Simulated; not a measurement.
# LiTaF6: a relaxation, part 2 of 3

The task: find the equilibrium cell of LiTaF6.

DFT PBE, scalar-relativistic, plane waves, PAW. Earlier steps stand in the parts before.

### Step 3. Relaxing cell and atoms

The input, input.yaml:

```yaml
crystal:
  lattice:
    - [2.5846681548, 1.4922588549, 4.5260013833]
    - [-2.5846681548, 1.4922588549, 4.5260013833]
    - [0.0, -2.9845177099, 4.5260013833]
  atoms:
    - { symbol: Li, position: [0.5, 0.5, 0.5] }
    - { symbol: Ta, position: [0.0, 0.0, 0.0] }
    - { symbol: F, position: [0.64967097, 0.24539065, 0.86097381] }
    - { symbol: F, position: [0.24539065, 0.86097381, 0.64967097] }
    - { symbol: F, position: [0.86097381, 0.64967097, 0.24539065] }
    - { symbol: F, position: [0.35032903, 0.75460935, 0.13902619] }
    - { symbol: F, position: [0.75460935, 0.13902619, 0.35032903] }
    - { symbol: F, position: [0.13902619, 0.35032903, 0.75460935] }
basis:
  ecutwfc: 420
kpoints:
  mp_grid: { grid: [6, 6, 6] }
hamiltonian:
  xc: pbe
scf:
  occupations: { method: gaussian, width: 0.02 }
output:
  forces: true
  stress: true
  eigenvalues: true
  write_density: true
  write_potential: true
  elf: true
  volumetric_format: npy
relax:
  adjacent_minimum: "off"
  f_tol: 0.005
  max_steps: 80
  cell: { stress_tol: 0.05 }
```

On the command line:

```sh
> dft run input.yaml --threads 4 --pin off --max-ram 9216MiB --backend cpu --events-out ev --progress --plain --runs-dir out
```

The program printed:

```text
Warning: RAYON_NUM_THREADS=4 ignored (pool sized by the plan → 4); use --threads N
[... 10 set-up lines as earlier in the session ...]
Crystal: 8 atoms, lattice volume = 104.741 Å³
Basis set: ecut = 420 eV, 2037 PW (Γ), exchange–correlation on 80×80×80 points (8 copies of the dense FFT grid, shifted against one another)
Bands: 37, of which v1, the nominal top of the filled ones, is band 29 counted from 1 (28 counted from 0)
[... 2 set-up lines as earlier in the session ...]
k-points: 40 of 216
[... 10 set-up lines as earlier in the session ...]
SCF iter   1: F=—  HF=-14996.461969 eV  |F-HF|=—  |Δ(HF+E_count)|=         —  Δρ=1.03e-3  dr2=3.34e-4  ethr=1.77e-3  ⟨swp⟩=6.3  Hψ=6340  notcnv=0
preconditioner: auto → Resta (q_TF=auto, 2.472 Å⁻¹)  ε∞=3.5  [insulator: Δε(μ)=6.502 eV  Ē_g=15.996 eV  σ=0.020 eV  W_gap=1.00  n_scr=26 (ndim 8)  ℏωp=25.1 eV  f_vac=0.186  D(μ)=0.00/eV (n_scr^D=0)  ε∞_Penn≈3.5]
SCF iter   2: F=—  HF=-14996.463654 eV  |F-HF|=—  |Δ(HF+E_count)|=   1.68e-3  Δρ=5.74e-4  dr2=1.53e-4  ethr=5.75e-7  ⟨swp⟩=2.4  Hψ=3291  notcnv=0  defer=51
SCF iter   3: F=—  HF=-14996.463935 eV  |F-HF|=—  |Δ(HF+E_count)|=   2.81e-4  Δρ=4.05e-4  dr2=1.17e-4  ethr=2.64e-7  ⟨swp⟩=2.0  Hψ=2346  notcnv=0  defer=51
SCF iter   4: F=—  HF=-14996.463916 eV  |F-HF|=—  |Δ(HF+E_count)|=   1.94e-5  Δρ=1.12e-4  dr2=7.98e-6  ethr=2.02e-7  ⟨swp⟩=2.9  Hψ=2622  notcnv=0  defer=51
SCF iter   5: F=—  HF=-14996.463915 eV  |F-HF|=—  |Δ(HF+E_count)|=   1.00e-6  Δρ=2.21e-5  dr2=5.07e-7  ethr=1.38e-8  ⟨swp⟩=2.0  Hψ=2129  notcnv=0  defer=51
SCF iter   6: F=-14996.463915 eV  HF=-14996.463915 eV  |F-HF|=5.37e-8  |Δ(HF+E_count)|=   1.48e-7  Δρ=1.10e-5  dr2=8.73e-8  ethr=1.72e-10  ⟨swp⟩=10.4  Hψ=9910  notcnv=0
SCF 1 converged in 6 iterations: F = -14996.463915 eV  dr2 = 8.73e-8
relax step   1: F+E_penalty+E_count = -14996.46391482 eV  Δ(F+E_penalty+E_count) = +0.000e0 eV  max|allowed force component| = 9.453e-2 eV/Å  Δτ_max = 0.0000 Å  P = +3.625 GPa  Ω = 104.741 Å³  (6 SCF iters, dr2 threshold 1.00e-7 eV, accepted)
[... from here on, the SCF cycles and remarks between the steps are left out ...]
relax step   2: F+E_penalty+E_count = -14996.49967451 eV  Δ(F+E_penalty+E_count) = -3.576e-2 eV  max|allowed force component| = 1.109e-1 eV/Å  Δτ_max = 0.0321 Å  P = +0.665 GPa  Ω = 109.049 Å³  energy of the carried Pulay correction = -1.759e-2 eV  (6 SCF iters, dr2 threshold 8.00e-7 eV, accepted)
relax step   3: F+E_penalty+E_count = -14996.50155173 eV  Δ(F+E_penalty+E_count) = -1.877e-3 eV  max|allowed force component| = 3.422e-2 eV/Å  Δτ_max = 0.0407 Å  P = -0.248 GPa  Ω = 112.980 Å³  energy of the carried Pulay correction = -3.303e-2 eV  (6 SCF iters, dr2 threshold 8.00e-7 eV, accepted)
relax step   4: F+E_penalty+E_count = -14996.50122400 eV  Δ(F+E_penalty+E_count) = +3.277e-4 eV  max|allowed force component| = 9.204e-3 eV/Å  Δτ_max = 0.0109 Å  P = -0.112 GPa  Ω = 113.250 Å³  energy of the carried Pulay correction = -3.407e-2 eV  (5 SCF iters, dr2 threshold 1.81e-7 eV, accepted)
relax step   5: F+E_penalty+E_count = -14996.50064553 eV  Δ(F+E_penalty+E_count) = +5.785e-4 eV  max|allowed force component| = 6.317e-3 eV/Å  Δτ_max = 0.0179 Å  P = -0.036 GPa  Ω = 113.522 Å³  energy of the carried Pulay correction = -3.511e-2 eV  (5 SCF iters, dr2 threshold 6.91e-8 eV, accepted)
relax step   6: F+E_penalty+E_count = -14996.50068006 eV  Δ(F+E_penalty+E_count) = -3.452e-5 eV  max|allowed force component| = 8.283e-4 eV/Å  Δτ_max = 0.0016 Å  P = +0.000 GPa  Ω = 113.519 Å³  energy of the carried Pulay correction = -3.510e-2 eV  (4 SCF iters, dr2 threshold 9.48e-9 eV, accepted)
relax step   7: F+E_penalty+E_count = -14996.56245398 eV  Δ(F+E_penalty+E_count) = -6.177e-2 eV  max|allowed force component| = 1.499e-3 eV/Å  Δτ_max = 0.0000 Å  P = +1.030 GPa  Ω = 113.519 Å³  stress off target by 1.13e0 GPa  SCF on the basis re-selected at this cell (its energy is not comparable with the rows above)  (7 SCF iters)
relax step   8: F+E_penalty+E_count = -14996.56626909 eV  Δ(F+E_penalty+E_count) = -3.815e-3 eV  max|allowed force component| = 6.523e-3 eV/Å  Δτ_max = 0.0440 Å  P = +0.574 GPa  Ω = 116.196 Å³  energy of the carried Pulay correction = -1.139e-2 eV  (6 SCF iters, dr2 threshold 8.00e-7 eV, accepted)
relax step   9: F+E_penalty+E_count = -14996.54061421 eV  Δ(F+E_penalty+E_count) = +2.565e-2 eV  max|allowed force component| = 1.201e-1 eV/Å  Δτ_max = 0.1282 Å  P = -0.904 GPa  Ω = 122.485 Å³  energy of the carried Pulay correction = -4.844e-2 eV  (6 SCF iters, dr2 threshold 8.00e-7 eV, accepted)
relax step  10: F+E_penalty+E_count = -14996.54785830 eV  Δ(F+E_penalty+E_count) = -7.244e-3 eV  max|allowed force component| = 1.449e-2 eV/Å  Δτ_max = 0.0197 Å  P = +0.085 GPa  Ω = 121.982 Å³  energy of the carried Pulay correction = -4.487e-2 eV  (6 SCF iters, dr2 threshold 8.00e-7 eV, accepted)
relax step  11: F+E_penalty+E_count = -14996.54615185 eV  Δ(F+E_penalty+E_count) = +1.706e-3 eV  max|allowed force component| = 1.373e-3 eV/Å  Δτ_max = 0.0113 Å  P = -0.005 GPa  Ω = 122.245 Å³  energy of the carried Pulay correction = -4.673e-2 eV  (5 SCF iters, dr2 threshold 3.33e-8 eV, accepted)
relax step  12: F+E_penalty+E_count = -14996.54413963 eV  Δ(F+E_penalty+E_count) = +2.012e-3 eV  max|allowed force component| = 6.366e-3 eV/Å  Δτ_max = 0.0128 Å  P = -0.034 GPa  Ω = 122.531 Å³  energy of the carried Pulay correction = -4.879e-2 eV  (7 SCF iters, accepted)
relax step  13: F+E_penalty+E_count = -14996.54358983 eV  Δ(F+E_penalty+E_count) = +5.498e-4 eV  max|allowed force component| = 4.869e-3 eV/Å  Δτ_max = 0.0044 Å  P = -0.016 GPa  Ω = 122.607 Å³  energy of the carried Pulay correction = -4.934e-2 eV  (6 SCF iters, dr2 threshold 2.53e-9 eV, accepted)
relax step  14: F+E_penalty+E_count = -14996.60383651 eV  Δ(F+E_penalty+E_count) = -6.025e-2 eV  max|allowed force component| = 3.497e-3 eV/Å  Δτ_max = 0.0000 Å  P = +0.310 GPa  Ω = 122.607 Å³  stress off target by 4.77e-1 GPa  SCF on the basis re-selected at this cell (its energy is not comparable with the rows above)  (7 SCF iters)
relax step  15: F+E_penalty+E_count = -14996.59415577 eV  Δ(F+E_penalty+E_count) = +9.681e-3 eV  max|allowed force component| = 1.126e-1 eV/Å  Δτ_max = 0.1237 Å  P = -0.684 GPa  Ω = 126.191 Å³  energy of the carried Pulay correction = -1.470e-2 eV  (6 SCF iters, dr2 threshold 5.70e-7 eV, accepted)
relax step  16: F+E_penalty+E_count = -14996.59794108 eV  Δ(F+E_penalty+E_count) = -3.785e-3 eV  max|allowed force component| = 1.879e-3 eV/Å  Δτ_max = 0.0181 Å  P = +0.003 GPa  Ω = 125.850 Å³  energy of the carried Pulay correction = -1.314e-2 eV  (5 SCF iters, dr2 threshold 8.00e-7 eV, accepted)
relax step  17: F+E_penalty+E_count = -14996.59644502 eV  Δ(F+E_penalty+E_count) = +1.496e-3 eV  max|allowed force component| = 1.072e-2 eV/Å  Δτ_max = 0.0309 Å  P = -0.089 GPa  Ω = 126.231 Å³  energy of the carried Pulay correction = -1.489e-2 eV  (8 SCF iters, accepted)
relax step  18: F+E_penalty+E_count = -14996.59637581 eV  Δ(F+E_penalty+E_count) = +6.921e-5 eV  max|allowed force component| = 1.261e-2 eV/Å  Δτ_max = 0.0230 Å  P = -0.091 GPa  Ω = 126.272 Å³  energy of the carried Pulay correction = -1.508e-2 eV  (6 SCF iters, dr2 threshold 2.27e-8 eV, accepted)
relax step  19: F+E_penalty+E_count = -14996.59681343 eV  Δ(F+E_penalty+E_count) = -4.376e-4 eV  max|allowed force component| = 1.700e-3 eV/Å  Δτ_max = 0.0127 Å  P = -0.009 GPa  Ω = 126.192 Å³  energy of the carried Pulay correction = -1.471e-2 eV  (6 SCF iters, dr2 threshold 2.23e-8 eV, accepted)
relax step  20: F+E_penalty+E_count = -14996.59662740 eV  Δ(F+E_penalty+E_count) = +1.860e-4 eV  max|allowed force component| = 5.013e-3 eV/Å  Δτ_max = 0.0155 Å  P = -0.025 GPa  Ω = 126.235 Å³  energy of the carried Pulay correction = -1.491e-2 eV  (7 SCF iters, accepted)
relax step  21: F+E_penalty+E_count = -14996.59657055 eV  Δ(F+E_penalty+E_count) = +5.685e-5 eV  max|allowed force component| = 4.439e-3 eV/Å  Δτ_max = 0.0065 Å  P = -0.019 GPa  Ω = 126.247 Å³  energy of the carried Pulay correction = -1.496e-2 eV  (6 SCF iters, dr2 threshold 1.57e-9 eV, accepted)
relax step  22: F+E_penalty+E_count = -14996.61337836 eV  Δ(F+E_penalty+E_count) = -1.681e-2 eV  max|allowed force component| = 3.935e-3 eV/Å  Δτ_max = 0.0000 Å  P = +0.066 GPa  Ω = 126.247 Å³  stress off target by 1.49e-1 GPa  SCF on the basis re-selected at this cell (its energy is not comparable with the rows above)  (6 SCF iters)
relax step  23: F+E_penalty+E_count = -14996.61236006 eV  Δ(F+E_penalty+E_count) = +1.018e-3 eV  max|allowed force component| = 5.791e-3 eV/Å  Δτ_max = 0.0161 Å  P = -0.043 GPa  Ω = 126.582 Å³  energy of the carried Pulay correction = -1.200e-3 eV  (6 SCF iters, dr2 threshold 5.54e-8 eV, accepted)
relax step  24: F+E_penalty+E_count = -14996.61286313 eV  Δ(F+E_penalty+E_count) = -5.031e-4 eV  max|allowed force component| = 5.857e-3 eV/Å  Δτ_max = 0.0312 Å  P = +0.035 GPa  Ω = 126.499 Å³  energy of the carried Pulay correction = -9.004e-4 eV  (7 SCF iters, dr2 threshold 2.66e-8 eV, accepted)
relax step  25: F+E_penalty+E_count = -14996.61282287 eV  Δ(F+E_penalty+E_count) = +4.027e-5 eV  max|allowed force component| = 1.580e-3 eV/Å  Δτ_max = 0.0179 Å  P = -0.006 GPa  Ω = 126.515 Å³  energy of the carried Pulay correction = -9.570e-4 eV  (7 SCF iters, dr2 threshold 2.14e-9 eV, accepted)
relax step  26: F+E_penalty+E_count = -14996.61412293 eV  Δ(F+E_penalty+E_count) = -1.300e-3 eV  max|allowed force component| = 1.545e-3 eV/Å  Δτ_max = 0.0000 Å  P = +0.000 GPa  Ω = 126.515 Å³  stress off target by 5.32e-2 GPa  SCF on the basis re-selected at this cell (its energy is not comparable with the rows above)  (5 SCF iters)
relax step  27: F+E_penalty+E_count = -14996.61408884 eV  Δ(F+E_penalty+E_count) = +3.410e-5 eV  max|allowed force component| = 4.660e-4 eV/Å  Δτ_max = 0.0053 Å  P = +0.001 GPa  Ω = 126.539 Å³  energy of the carried Pulay correction = -7.925e-5 eV  (5 SCF iters, dr2 threshold 7.07e-9 eV, accepted)
relax step  28: F+E_penalty+E_count = -14996.61429329 eV  Δ(F+E_penalty+E_count) = -2.045e-4 eV  max|allowed force component| = 4.401e-4 eV/Å  Δτ_max = 0.0000 Å  P = +0.001 GPa  Ω = 126.539 Å³  stress off target by 1.18e-2 GPa  SCF on the basis re-selected at this cell (its energy is not comparable with the rows above)  (5 SCF iters)
basis re-selected at this cell: Δ(F+E_penalty+E_count) = -2.045e-4 eV, ΔP = +0.001 GPa vs the last step (what re-selecting the basis moved, of the pressure what is left beyond the Pulay correction that the steps carried, after the strain that the cell walked since its last selection, with what the two solves' SCF thresholds leave and, on support functions, any second-order correction that the steps lacked; it is no measure of the basis error at this ecutwfc). This SCF's stress stands 1.18e-2 GPa from its target on what of the cell is left free (relax.cell.stress_tol is 5.00e-2 GPa) and its largest allowed force component is 4.40e-4 eV/Å (relax.f_tol is 5.00e-3 eV/Å): within both
SCF converged after 5 iterations
Free energy (F): -14996.614293 eV
Harris-Foulkes:  -14996.614293 eV  (|F-HF|=1.82e-12)
Internal energy: -14996.614293 eV  (E = F + TS)
E sigma→0 (E₀):  -14996.614293 eV
Fermi energy:    1.928634 eV
--- Per-component energies (eV) ---
  E_band       = -773.621507
  E_kinetic    = 1617.254380
  E_local      = -6042.011957  (includes V_loc(G=0)·N_el)
  E_nonlocal   = 420.573873
  E_hartree    = 2289.469601
  E_xc         = -704.734364
  E_vxc        = -826.929859  (∫ρ·V_xc dr)
  E_paw        = -9620.380640  (= ΣΔE_a)
  E_vpaw       = -521.459361  (= ΣTr[D̂ρ^β])
  E_aug_tail   = 0.012436  (compensation charges beyond the density's cutoff)
  E_ewald      = -2956.797622
  E_smearing   = -0.000000  (= −TS)
  E_closure    = 0.000000  (closes the sum)
  Σ components = -14996.614293   (vs F -14996.614293, Δ=0.00e0)
--- Forces (eV/Å), atoms counted from 1 ---
  atom   1  Li     0.00000000     0.00000000     0.00000000
  atom   2  Ta     0.00000000     0.00000000    -0.00000000
  atom   3  F      0.00036497    -0.00018634     0.00044007
  atom   4  F     -0.00034386    -0.00022290     0.00044007
  atom   5  F     -0.00002111     0.00040924     0.00044007
  atom   6  F     -0.00036497     0.00018634    -0.00044007
  atom   7  F      0.00034386     0.00022290    -0.00044007
  atom   8  F      0.00002111    -0.00040924    -0.00044007
  max |Σ_I F_I| component: 4.88e-19 eV/Å
--- Stress (GPa, compression-positive) ---
        0.007852       0.000000      -0.000000
       -0.000000       0.007852       0.000000
       -0.000000       0.000000      -0.011765
  P = ⅓ Tr σ = 0.0013 GPa (0.013 kbar)
--- Band table (eV; the first three rows and the last of 40) ---
  k-point 0: bands = ["-67.5352", "-41.8282", "-34.1708", "-34.1708", "-34.1707", "-21.5742", "-21.2435", "-21.2435", "-20.6309", "-20.6303", "-20.6303", "-4.6751", "-4.3503", "-4.3503", "-3.8629", "-3.8621", "-3.8621", "-3.0786", "-3.0772", "-3.0772", "-1.8067", "-1.8067", "-1.8052", "-1.7504", "-1.7488", "-1.7488", "-1.2016", "-1.2016", "-1.2016", "5.0588", "5.0588", "5.0591", "6.9406", "10.0350", "10.0350", "11.1292", "13.5272"]
[... 3 lines left out ...]
--- Relaxed structure (23 steps of the walk, 23 accepted, 5 SCFs on fresh bases) ---
  F+E_penalty+E_count = -14996.61429329 eV   max|allowed force component| = 4.401e-4 eV/Å   (the final SCF, on the basis selected at the relaxed cell)
  cell:  # Å, volume = 126.5392 Å³
    - [2.8170357411242857, 1.626416343437953, 4.603094104388964]
    - [-2.8170357411242857, 1.626416343437953, 4.603094104388964]
    - [-1.2315951120545592e-18, -3.2528326869267574, 4.603094104370996]
  atoms:
    - { symbol: Li, position: [0.5000000000000001, 0.5000000000000001, 0.5000000000000001] }
    - { symbol: Ta, position: [1.6222909863348075e-18, -6.061668644901827e-19, -1.062536871896231e-18] }
    - { symbol: F, position: [0.7588550667989302, 0.241090413071761, 0.7590904771981963] }
    - { symbol: F, position: [0.24109041307176138, 0.7590904771981966, 0.7588550667989304] }
    - { symbol: F, position: [0.7590904771981963, 0.7588550667989302, 0.24109041307176104] }
    - { symbol: F, position: [0.24114493320106978, 0.7589095869282388, 0.24090952280180356] }
    - { symbol: F, position: [0.7589095869282385, 0.2409095228018035, 0.24114493320106956] }
    - { symbol: F, position: [0.2409095228018035, 0.2411449332010696, 0.7589095869282387] }
```

Wall time 60 s (4 threads of Arm Neoverse V2, shared host); peak memory 0.54 GiB.

Relaxation path:

```csv
step,energy from step 1 (eV/cell),largest force component (eV/Å),pressure (GPa),volume (Å³)
1,0.0000,0.0945,3.63,104.74
2,-0.0358,0.1109,0.66,109.05
3,-0.0376,0.0342,-0.25,112.98
4,-0.0373,0.0092,-0.11,113.25
5,-0.0367,0.0063,-0.04,113.52
6,-0.0368,0.0008,0.00,113.52
7,-0.0985,0.0015,1.03,113.52
8,-0.1024,0.0065,0.57,116.20
9,-0.0767,0.1201,-0.90,122.48
10,-0.0839,0.0145,0.09,121.98
11,-0.0822,0.0014,-0.01,122.25
12,-0.0802,0.0064,-0.03,122.53
13,-0.0797,0.0049,-0.02,122.61
14,-0.1399,0.0035,0.31,122.61
15,-0.1302,0.1126,-0.68,126.19
16,-0.1340,0.0019,0.00,125.85
17,-0.1325,0.0107,-0.09,126.23
18,-0.1325,0.0126,-0.09,126.27
19,-0.1329,0.0017,-0.01,126.19
20,-0.1327,0.0050,-0.02,126.24
21,-0.1327,0.0044,-0.02,126.25
22,-0.1495,0.0039,0.07,126.25
23,-0.1484,0.0058,-0.04,126.58
24,-0.1489,0.0059,0.04,126.50
25,-0.1489,0.0016,-0.01,126.52
26,-0.1502,0.0015,0.00,126.52
27,-0.1502,0.0005,0.00,126.54
28,-0.1504,0.0004,0.00,126.54
```

Step 1 is the start. Steps 7, 14, 22, 26, 28 each repeat the geometry before them on a plane-wave basis chosen anew, so the energy can jump there without any move. The walk judges its steps with a correction for the finite basis (Pulay term) that this column leaves out, so accepted steps can climb here and lower ones be refused.

Lengths and angles in the start's conventional setting:

|  | before | after | change |
| --- | --- | --- | --- |
| a (Å) | 5.169 | 5.634 | +9.0 % |
| b (Å) | 5.169 | 5.634 | +9.0 % |
| c (Å) | 13.578 | 13.809 | +1.7 % |
| volume (Å³/atom) | 13.09 | 15.82 | +20.8 % |
| shortest distance (Å) | 1.912 | 1.921 | +0.4 % |
| space group (0.01 Å) | R-3 | Fm-3m | changed |

Forces and stress were held to the start's 6 operations: a distortion of lower symmetry was not tested.

The maps below are laid out on this run's own conventional cell (a, b, c = 7.969, 7.969, 7.969 Å).

Density in a lattice plane of the grid's cell (edges 7.97 and 7.97 Å, at 0.000 of the third edge), which holds Li and Ta and F.

Ten even steps from '0' (0.01 e/Å³) to '9' (13.11 e/Å³):
```
321003410000100001430012
100000000000000000000000
100000000000000000000000
630000000001310000000003
951000000015951000000015
310000000003630000000001
000000000000100000000000
000000000000100000000000
100001430012321003410000
720004971023232017940002
100001430012321003410000
000000000000100000000000
000000000000100000000000
310000000003630000000001
951000000015951000000015
630000000001310000000003
100000000000000000000000
100000000000000000000000
321003410000100001430012
232017940002720004971023
```
Columns run along the first of these edges and rows up along the second, over one cell in 24 and 20 even steps from the bottom left corner. Atoms in the plane (fractional): Li at (0.00, 0.50), Li at (0.50, 1.00), Ta at (0.00, 0.00), Ta at (0.50, 0.50), F at (0.26, 0.50), F at (0.76, 0.00), F at (1.00, 0.76), F at (0.50, 0.26), F at (0.24, 1.00), F at (0.74, 0.50), F at (0.00, 0.24), F at (0.50, 0.74).

ELF in the same plane.

Values, 12 rows by 12 columns:
```
0.64 0.29 0.56 0.79 0.51 0.02 0.14 0.01 0.51 0.79 0.56 0.29
0.76 0.56 0.03 0.11 0.00 0.51 0.80 0.51 0.01 0.11 0.03 0.56
0.48 0.79 0.11 0.01 0.11 0.79 0.48 0.79 0.11 0.00 0.11 0.79
0.80 0.51 0.00 0.11 0.03 0.56 0.76 0.56 0.03 0.11 0.01 0.51
0.14 0.02 0.51 0.79 0.56 0.29 0.64 0.29 0.56 0.79 0.51 0.01
0.96 0.14 0.80 0.48 0.76 0.64 0.00 0.64 0.76 0.48 0.80 0.14
0.14 0.01 0.51 0.79 0.56 0.29 0.64 0.29 0.56 0.79 0.51 0.02
0.80 0.51 0.01 0.11 0.03 0.56 0.76 0.56 0.03 0.11 0.00 0.51
0.48 0.79 0.11 0.00 0.11 0.79 0.48 0.79 0.11 0.01 0.11 0.79
0.76 0.56 0.03 0.11 0.01 0.51 0.80 0.51 0.00 0.11 0.03 0.56
0.64 0.29 0.56 0.79 0.51 0.01 0.14 0.02 0.51 0.79 0.56 0.29
0.00 0.64 0.76 0.48 0.80 0.14 0.96 0.14 0.80 0.48 0.76 0.64
```
Columns run along the first of these edges and rows up along the second, over one cell in 12 and 12 even steps from the bottom left corner. Atoms in the plane (fractional): Li at (0.00, 0.50), Li at (0.50, 1.00), Ta at (0.00, 0.00), Ta at (0.50, 0.50), F at (0.26, 0.50), F at (0.76, 0.00), F at (1.00, 0.76), F at (0.50, 0.26), F at (0.24, 1.00), F at (0.74, 0.50), F at (0.00, 0.24), F at (0.50, 0.74).

Both are smooth fields of the valence electrons: close to the nuclei they are not physical.

Outside the cores ELF peaks at 0.84 in the shell around F, 0.5 Å from F.

### Step 4. Second relaxation

The input, input.yaml:

```yaml
crystal:
  lattice:
    - [2.8170357411, 1.6264163434, 4.6030941044]
    - [-2.8170357411, 1.6264163434, 4.6030941044]
    - [0.0, -3.2528326869, 4.6030941044]
  atoms:
    - { symbol: Li, position: [0.5, 0.5, 0.5] }
    - { symbol: Ta, position: [0.0, 0.0, 0.0] }
    - { symbol: F, position: [0.7588550668, 0.2410904131, 0.7590904772] }
    - { symbol: F, position: [0.2410904131, 0.7590904772, 0.7588550668] }
    - { symbol: F, position: [0.7590904772, 0.7588550668, 0.2410904131] }
    - { symbol: F, position: [0.2411449332, 0.7589095869, 0.2409095228] }
    - { symbol: F, position: [0.7589095869, 0.2409095228, 0.2411449332] }
    - { symbol: F, position: [0.2409095228, 0.2411449332, 0.7589095869] }
basis:
  ecutwfc: 420
kpoints:
  mp_grid: { grid: [6, 6, 6] }
hamiltonian:
  xc: pbe
scf:
  occupations: { method: gaussian, width: 0.02 }
output:
  forces: true
  stress: true
  eigenvalues: true
relax:
  adjacent_minimum: "off"
  f_tol: 0.005
  max_steps: 80
  cell: { stress_tol: 0.05 }
```

On the command line:

```sh
> dft run input.yaml --threads 4 --pin off --max-ram 9216MiB --backend cpu --events-out ev --progress --plain --runs-dir out
```

The program printed, shortened:

```text
Warning: RAYON_NUM_THREADS=4 ignored (pool sized by the plan → 4); use --threads N
[...]
[... 5 set-up lines as earlier in the session ...]
[...]
Crystal: 8 atoms, lattice volume = 126.539 Å³
[...]
    - { symbol: Ta, position: [0.0, 0.0, 0.0] }
    - { symbol: F, position: [0.7588550668, 0.2410904131, 0.7590904771999998] }
    - { symbol: F, position: [0.24109041310000007, 0.7590904772, 0.7588550668] }
    - { symbol: F, position: [0.7590904772, 0.7588550668, 0.24109041309999985] }
    - { symbol: F, position: [0.2411449332, 0.7589095869, 0.2409095227999999] }
    - { symbol: F, position: [0.7589095869, 0.24090952280000005, 0.24114493319999994] }
    - { symbol: F, position: [0.24090952280000005, 0.24114493320000008, 0.7589095868999999] }
```

Wall time 4.7 s (4 threads of Arm Neoverse V2, shared host); peak memory 0.53 GiB.

Relaxation path:

```csv
step,E - E(step 1) (eV/cell),largest force component (eV/Å),pressure (GPa),volume (Å³)
1,0.0000,0.0004,0.00,126.54
2,0.0000,0.0004,0.00,126.54
```

Step 1 is the start. Step 2 repeats the geometry before it on a plane-wave basis chosen anew for that cell, so its energy need not be comparable with the rows above.

Lengths and angles in the start's conventional setting:

|  | before | after | change |
| --- | --- | --- | --- |
| a (Å) | 7.969 | 7.969 | 0.0 % |
| b (Å) | 7.969 | 7.969 | 0.0 % |
| c (Å) | 7.969 | 7.969 | 0.0 % |
| volume (Å³/atom) | 15.82 | 15.82 | 0.0 % |
| shortest distance (Å) | 1.921 | 1.921 | 0.0 % |
| space group (0.01 Å) | Fm-3m | Fm-3m | same |

(Continued in part 3 of 3.)
